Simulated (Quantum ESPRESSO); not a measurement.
# ErH (Fm-3m) in Quantum ESPRESSO: reference runs

Aim: a first look at ErH with PBE, on the cell as given.

Everything below comes from runs of Quantum ESPRESSO 7.5. Logs are shortened: lines on timing, memory, paths and dates and some standing lists are left out, and cuts for length are marked.

## Step 1: The crystal as given

The structure is cubic, space group Fm-3m (No. 225). The conventional cell has a = 4.872 Å, b = 4.872 Å, c = 4.872 Å, α = 90.00°, β = 90.00°, γ = 90.00°. Around Er (site symmetry m-3m) lie 6 H at 2.44 Å. H (site symmetry m-3m) has 6 Er at 2.44 Å as nearest neighbours.

The cell comes from a database or a generator and needn't be the stable form of this composition.

## Step 2: Single point, PBE, collinear spin, ferromagnetic start

File pw.in:

```
&CONTROL
  calculation = 'scf'
  prefix = 'pwscf'
  outdir = './tmp'
  pseudo_dir = './pseudo'
  tprnfor = .true.
  tstress = .true.
  disk_io = 'nowf'
/
&SYSTEM
  ibrav = 0
  nat = 2
  ntyp = 2
  ecutwfc = 60
  ecutrho = 480
  nbnd = 21
  occupations = 'smearing'
  smearing = 'fd'
  degauss = 0.00367493
  nspin = 2
  starting_magnetization(1) = 0.1364
  starting_magnetization(2) = 0
/
&ELECTRONS
  conv_thr = 4d-10
  electron_maxstep = 120
  mixing_beta = 0.3
/
ATOMIC_SPECIES
Er   167.2590 Er.paw.z_22.atompaw.wentzcovitch.v1.2.upf
H      1.0080 H.pbe-rrkjus_psl.1.0.0.UPF
CELL_PARAMETERS angstrom
   0.0000000000    2.4358500000    2.4358500000
   2.4358500000    0.0000000000    2.4358500000
   2.4358500000    2.4358500000    0.0000000000
ATOMIC_POSITIONS crystal
Er     0.0000000000    0.0000000000    0.0000000000
H      0.5000000000    0.5000000000    0.5000000000
K_POINTS automatic
9 9 9 0 0 0
```

Potentials or basis: SSSP 1.3 efficiency PBE.

Launch:

```
$ OMP_NUM_THREADS=1 pw.x -in pw.in > pw.out
```

pw.out:

```text
This program is part of the open-source Quantum ESPRESSO suite
     for quantum simulation of materials; please cite
         "P. Giannozzi et al., J. Phys.:Condens. Matter 21 395502 (2009);
         "P. Giannozzi et al., J. Phys.:Condens. Matter 29 465901 (2017);
         "P. Giannozzi et al., J. Chem. Phys. 152 154105 (2020);
     in publications or presentations arising from this work. More details at

     file Er.paw.z_22.atompaw.wentzcovitch.v1.2.upf: wavefunction(s)  6S 0P 5D 0D 4F 0F renormalized
     Message from routine setup:
     using ibrav=0 with symmetry is DISCOURAGED, use correct ibrav instead

     G-vector sticks info
     --------------------
     sticks:   dense  smooth     PW     G-vecs:    dense   smooth      PW
     Sum        1393     703    211                34621    12195    2085

     Using Slab Decomposition

     bravais-lattice index     =            0
     lattice parameter (alat)  =       6.5098  a.u.
     unit-cell volume          =     195.0645 (a.u.)^3
     number of atoms/cell      =            2
     number of atomic types    =            2
     number of electrons       =        23.00
     number of Kohn-Sham states=           21
     kinetic-energy cutoff     =      60.0000  Ry
     charge density cutoff     =     480.0000  Ry
     scf convergence threshold =      4.0E-10
     mixing beta               =       0.3000
     number of iterations used =            8  plain     mixing
     Exchange-correlation= PBE
                           (   1   4   3   4   0   0   0)

     celldm(1)=   6.509751  celldm(2)=   0.000000  celldm(3)=   0.000000
     celldm(4)=   0.000000  celldm(5)=   0.000000  celldm(6)=   0.000000

     crystal axes: (cart. coord. in units of alat)
               a(1) = (   0.000000   0.707107   0.707107 )
               a(2) = (   0.707107   0.000000   0.707107 )
               a(3) = (   0.707107   0.707107   0.000000 )

     reciprocal axes: (cart. coord. in units 2 pi/alat)
               b(1) = ( -0.707107  0.707107  0.707107 )
               b(2) = (  0.707107 -0.707107  0.707107 )
               b(3) = (  0.707107  0.707107 -0.707107 )

     PseudoPot. # 1 for Er read from file:
     Er.paw.z_22.atompaw.wentzcovitch.v1.2.upf
     Pseudo is Projector augmented-wave + core cor, Zval = 22.0
     Generated using ATOMPAW code
     Shape of augmentation charge: BESSEL
     Using radial grid of 1114 points,  8 beta functions with:
                l(1) =   0
                l(2) =   0
                l(3) =   1
                l(4) =   1
                l(5) =   2
                l(6) =   2
                l(7) =   3
                l(8) =   3
     Q(r) pseudized with 0 coefficients

     PseudoPot. # 2 for H  read from file:
     H.pbe-rrkjus_psl.1.0.0.UPF
     Pseudo is Ultrasoft, Zval =  1.0
     Generated using "atomic" code by A. Dal Corso  v.5.1
     Using radial grid of  929 points,  2 beta functions with:
                l(1) =   0
                l(2) =   0
     Q(r) pseudized with 0 coefficients

     atomic species   valence    mass     pseudopotential
     Er               22.00   167.25900     Er( 1.00)
     H                 1.00     1.00800     H ( 1.00)

     Starting magnetic structure
     atomic species   magnetization
     Er              0.136
     H               0.000

     48 Sym. Ops., with inversion, found

   Cartesian axes

     site n.     atom                  positions (alat units)
         1        Er     tau(   1) = (   0.0000000   0.0000000   0.0000000  )
         2        H      tau(   2) = (   0.7071068   0.7071068   0.7071068  )

     number of k points=    35  Fermi-Dirac smearing, width (Ry)=  0.0037
                       cart. coord. in units 2pi/alat
        k(    1) = (   0.0000000   0.0000000   0.0000000), wk =   0.0013717
        k(    2) = (   0.0785674   0.0785674  -0.0785674), wk =   0.0109739
        k(    3) = (   0.1571348   0.1571348  -0.1571348), wk =   0.0109739
        k(    4) = (   0.2357023   0.2357023  -0.2357023), wk =   0.0109739
        k(    5) = (   0.3142697   0.3142697  -0.3142697), wk =   0.0109739
        k(    6) = (   0.1571348   0.0000000  -0.0000000), wk =   0.0082305
[... 27 lines left out ...]
        k(   34) = (  -0.0000000  -0.4714045   0.6285394), wk =   0.0329218
        k(   35) = (  -0.0785674  -0.3928371   0.7071068), wk =   0.0329218

     Dense  grid:    34621 G-vectors     FFT dimensions: (  45,  45,  45)

     Smooth grid:    12195 G-vectors     FFT dimensions: (  36,  36,  36)

     Generating pointlists ...
     new r_m :   0.2917 (alat units)  1.8988 (a.u.) for type    1
     new r_m :   0.2917 (alat units)  1.8988 (a.u.) for type    2

     Initial potential from superposition of free atoms

     starting charge      22.9958, renormalised to      23.0000
     Starting wfcs are   33 randomized atomic wfcs

     Self-consistent Calculation

     iteration #  1     ecut=    60.00 Ry     beta= 0.30
     Davidson diagonalization with overlap
     ethr =  1.00E-02,  avg # of iterations =  6.7

     total energy              =    -886.28000578 Ry
     estimated scf accuracy    <       1.22925506 Ry

     total magnetization       =     1.09 Bohr mag/cell
     absolute magnetization    =     1.12 Bohr mag/cell

     iteration #  2     ecut=    60.00 Ry     beta= 0.30
     Davidson diagonalization with overlap
     ethr =  5.34E-03,  avg # of iterations =  2.2

     total energy              =    -885.59694871 Ry
     estimated scf accuracy    <      17.86657330 Ry

     total magnetization       =     5.02 Bohr mag/cell
     absolute magnetization    =     5.05 Bohr mag/cell

     iteration #  3     ecut=    60.00 Ry     beta= 0.30
     Davidson diagonalization with overlap
     ethr =  5.34E-03,  avg # of iterations =  2.0

     total energy              =    -887.08644947 Ry
     estimated scf accuracy    <       0.01469223 Ry

     total magnetization       =     2.44 Bohr mag/cell
     absolute magnetization    =     2.45 Bohr mag/cell
[... 115 lines left out ...]
     total energy              =    -887.11780564 Ry
     estimated scf accuracy    <       0.00000003 Ry

     total magnetization       =     2.45 Bohr mag/cell
     absolute magnetization    =     2.55 Bohr mag/cell

     iteration # 16     ecut=    60.00 Ry     beta= 0.30
     Davidson diagonalization with overlap
     ethr =  1.04E-10,  avg # of iterations =  1.0

     total energy              =    -887.11780565 Ry
     estimated scf accuracy    <          2.5E-09 Ry

     total magnetization       =     2.45 Bohr mag/cell
     absolute magnetization    =     2.55 Bohr mag/cell

     iteration # 17     ecut=    60.00 Ry     beta= 0.30
     Davidson diagonalization with overlap
     ethr =  1.10E-11,  avg # of iterations =  1.8

     Magnetic moment per site  (integrated on atomic sphere of radius R)
     atom   1 (R=0.292)  charge= 18.7501  magn=  2.4913
     atom   2 (R=0.292)  charge=  1.4630  magn= -0.0047

     End of self-consistent calculation

 ------ SPIN UP ------------

          k = 0.0000 0.0000 0.0000 (  1471 PWs)   bands (ev):

   -34.8263  -8.4976  -8.4976  -8.4976   6.7805  11.7745  12.2141  12.2141
    12.2141  12.8752  12.8752  12.8752  17.1912  17.1912  17.1912  19.7323
    19.7323  20.8792  25.1187  26.9060  26.9060

          k = 0.0786 0.0786-0.0786 (  1501 PWs)   bands (ev):

   -34.8192  -8.6015  -8.5094  -8.5094   7.1058  11.7835  12.2010  12.2247
    12.2247  12.8526  12.8526  12.8758  16.7350  17.3587  17.3587  19.4652
    19.4652  20.3393  25.9061  27.7285  27.7298

          k = 0.1571 0.1571-0.1571 (  1525 PWs)   bands (ev):

   -34.8012  -8.8545  -8.5391  -8.5391   7.9866  11.8110  12.1704  12.2539
    12.2539  12.8038  12.8038  12.8775  15.5430  17.4225  17.4225  19.4544
    19.4544  19.8501  27.7914  29.5768  29.7372

          k = 0.2357 0.2357-0.2357 (  1528 PWs)   bands (ev):

   -34.7806  -9.1268  -8.5725  -8.5725   9.1813  11.8524  12.1442  12.2917
    12.2917  12.7596  12.7596  12.8793  14.0788  16.9934  16.9934  20.1757
    20.4152  20.4152  27.0306  30.8207  31.0319

          k = 0.3143 0.3143-0.3143 (  1519 PWs)   bands (ev):

   -34.7672  -9.2967  -8.5941  -8.5941  10.3101  11.8885  12.1699  12.3194
    12.3194  12.7359  12.7359  12.7868  12.8806  16.6492  16.6492  21.2463
    21.5055  21.5055  24.4242  29.1480  29.1480

          k = 0.1571 0.0000-0.0000 (  1507 PWs)   bands (ev):
[... 157 lines left out ...]
   -34.7572  -9.1026  -8.8838  -8.6584   9.7498  11.9170  12.2846  12.2912
    12.3339  12.6886  12.7506  12.7884  14.3855  15.1932  17.9808  20.1737
    22.1240  22.6686  25.6745  26.3348  30.7711

          k =-0.0786-0.5500 0.7071 (  1539 PWs)   bands (ev):

   -34.7477  -9.1719  -8.8243  -8.7746   9.1100  11.9503  12.2783  12.3019
    12.3259  12.7233  12.7413  12.7421  14.2866  16.3451  19.3838  21.6220
    22.6438  22.8290  24.0419  24.5012  27.7348

          k =-0.0000-0.4714 0.6285 (  1533 PWs)   bands (ev):

   -34.7461  -9.1103  -8.9333  -8.7624   9.4001  11.9570  12.2822  12.3030
    12.3526  12.7015  12.7340  12.7447  14.4815  16.0504  18.3705  21.6988
    21.9494  23.7387  23.8372  24.9789  29.1604

          k =-0.0786-0.3928 0.7071 (  1543 PWs)   bands (ev):

   -34.7469  -9.0641  -8.9601  -8.7757   9.5626  11.9536  12.2890  12.2910
    12.3720  12.6867  12.7371  12.7421  15.0366  15.2620  17.8161  21.7893
    22.5087  23.2336  24.1464  24.7397  30.4456

 ------ SPIN DOWN ----------

          k = 0.0000 0.0000 0.0000 (  1471 PWs)   bands (ev):

   -33.7459  -7.7227  -7.7227  -7.7227   6.8077  14.0973  14.0973  14.0973
    14.5600  14.5600  14.5600  14.8129  17.3594  17.3594  17.3594  19.9764
    19.9764  20.8598  25.2383  27.0574  27.0574

          k = 0.0786 0.0786-0.0786 (  1501 PWs)   bands (ev):

   -33.7381  -7.8369  -7.7354  -7.7354   7.1409  14.0670  14.0670  14.0981
    14.5239  14.5726  14.5726  14.7958  16.9404  17.5364  17.5364  19.7067
    19.7067  20.3748  26.0177  27.8873  27.8873

          k = 0.1571 0.1571-0.1571 (  1525 PWs)   bands (ev):

   -33.7183  -8.1138  -7.7674  -7.7674   8.0400  14.0047  14.0047  14.1000
    14.3801  14.6111  14.6111  14.7349  15.9128  17.6106  17.6106  19.7021
    19.7021  19.9811  27.9087  29.7565  29.9117

          k = 0.2357 0.2357-0.2357 (  1528 PWs)   bands (ev):

   -33.6957  -8.4100  -7.8034  -7.8034   9.2591  13.6966  13.9509  13.9509
    14.1022  14.6407  14.6708  14.6708  15.2210  17.1687  17.1687  20.3529
    20.6948  20.6948  27.3099  30.8657  31.1946

          k = 0.3143 0.3143-0.3143 (  1519 PWs)   bands (ev):

   -33.6809  -8.5941  -7.8266  -7.8266  10.4579  12.5512  13.9226  13.9226
    14.1036  14.6156  14.7241  14.7241  15.1128  16.8021  16.8021  21.3984
    21.8340  21.8340  24.7220  29.2436  29.2436

          k = 0.1571 0.0000-0.0000 (  1507 PWs)   bands (ev):
[... 157 lines left out ...]
   -33.6700  -8.3825  -8.1424  -7.8967   9.8405  13.7453  13.9406  13.9703
    14.1863  14.5785  14.7328  14.9460  15.0542  15.5384  18.1749  20.4435
    22.4203  22.8860  25.8448  26.6336  30.9866

          k =-0.0786-0.5500 0.7071 (  1539 PWs)   bands (ev):

   -33.6595  -8.4558  -8.0770  -8.0233   9.1533  13.8998  13.9225  13.9334
    14.2828  14.5854  14.7197  14.7521  15.1660  16.5359  19.5843  21.9064
    22.9537  23.0887  24.2814  24.7531  27.9281

          k =-0.0000-0.4714 0.6285 (  1533 PWs)   bands (ev):

   -33.6577  -8.3886  -8.1965  -8.0101   9.4564  13.8605  13.9268  13.9271
    14.4086  14.5969  14.7422  14.8607  15.1420  16.2370  18.5665  21.9016
    22.2951  24.0679  24.0881  25.2070  29.3457

          k =-0.0786-0.3928 0.7071 (  1543 PWs)   bands (ev):

   -33.6586  -8.3389  -8.2252  -8.0252   9.6296  13.8325  13.9242  13.9299
    14.5549  14.5556  14.7561  15.0937  15.3099  15.5016  18.0072  22.1055
    22.7654  23.4792  24.4100  24.9992  30.6158

     the Fermi energy is    14.6608 ev

!    total energy              =    -887.11780565 Ry
     estimated scf accuracy    <          1.2E-10 Ry
     smearing contrib. (-TS)   =      -0.00551402 Ry
     internal energy E=F+TS    =    -887.11229163 Ry

     The total energy is F=E-TS. E is the sum of the following terms:
     one-electron contribution =    -239.78149355 Ry
     hartree contribution      =     121.27643412 Ry
     xc contribution           =     -33.85396758 Ry
     ewald contribution        =    -246.74801693 Ry
     one-center paw contrib.   =    -488.00524770 Ry

     total magnetization       =     2.45 Bohr mag/cell
     absolute magnetization    =     2.55 Bohr mag/cell

     convergence has been achieved in  17 iterations

     Forces acting on atoms (cartesian axes, Ry/au):

     atom    1 type  1   force =     0.00000000   -0.00000000   -0.00000000
     atom    2 type  2   force =    -0.00000000    0.00000000    0.00000000

     Total force =     0.000000     Total SCF correction =     0.000000

     Computing stress (Cartesian axis) and pressure

          total   stress  (Ry/bohr**3)                   (kbar)     P=       12.55
   0.00008528   0.00000000   0.00000000           12.55        0.00        0.00
   0.00000000   0.00008528   0.00000000            0.00       12.55        0.00
   0.00000000   0.00000000   0.00008528            0.00        0.00       12.55

=------------------------------------------------------------------------------=
   JOB DONE.
=------------------------------------------------------------------------------=
```

Run time: 1.7 min. Hardware: 1 thread of Arm Neoverse V2, shared host; peak memory 0.4 GiB.

Results:

| Item | Value |
| --- | --- |
| Free energy | -12069.8526 eV |
| Pressure | 1.3 GPa |
| Band gap on the k mesh | none (metal or under the smearing width) |
| Net moment | 2.45 μB per cell |
| Absolute moment | 2.55 μB per cell |
| Site moments | Er +2.49; H -0.00 μB |
| Valence electrons inside the program's atomic spheres | Er 18.75; H 1.46 |

Levels at points of the mesh, in eV from the Fermi level:
Spin up:
```csv
k point,band 11,band 12,band 13,band 14,band 15,band 16
"(0.00, 0.00, 0.00)",-1.79,-1.79,2.53,2.53,2.53,5.07
```
Spin down:
| k point | band 6 | band 7 | band 8 | band 9 | band 10 | band 11 | band 12 | band 13 | band 14 | band 15 |
| --- | --- | --- | --- | --- | --- | --- | --- | --- | --- | --- |
| (0.00, 0.00, 0.00) | -0.56 | -0.56 | -0.56 | -0.10 | -0.10 | -0.10 | 0.15 | 2.70 | 2.70 | 2.70 |

Caveat: the magnetic or orbital state may not be the lowest; spin-orbit coupling is left out, which moves the levels of the heavy elements; without U or exact exchange the f levels are misplaced, which can close gaps and shift moments and volumes. The state reached can hang on the start; a lower one may exist.
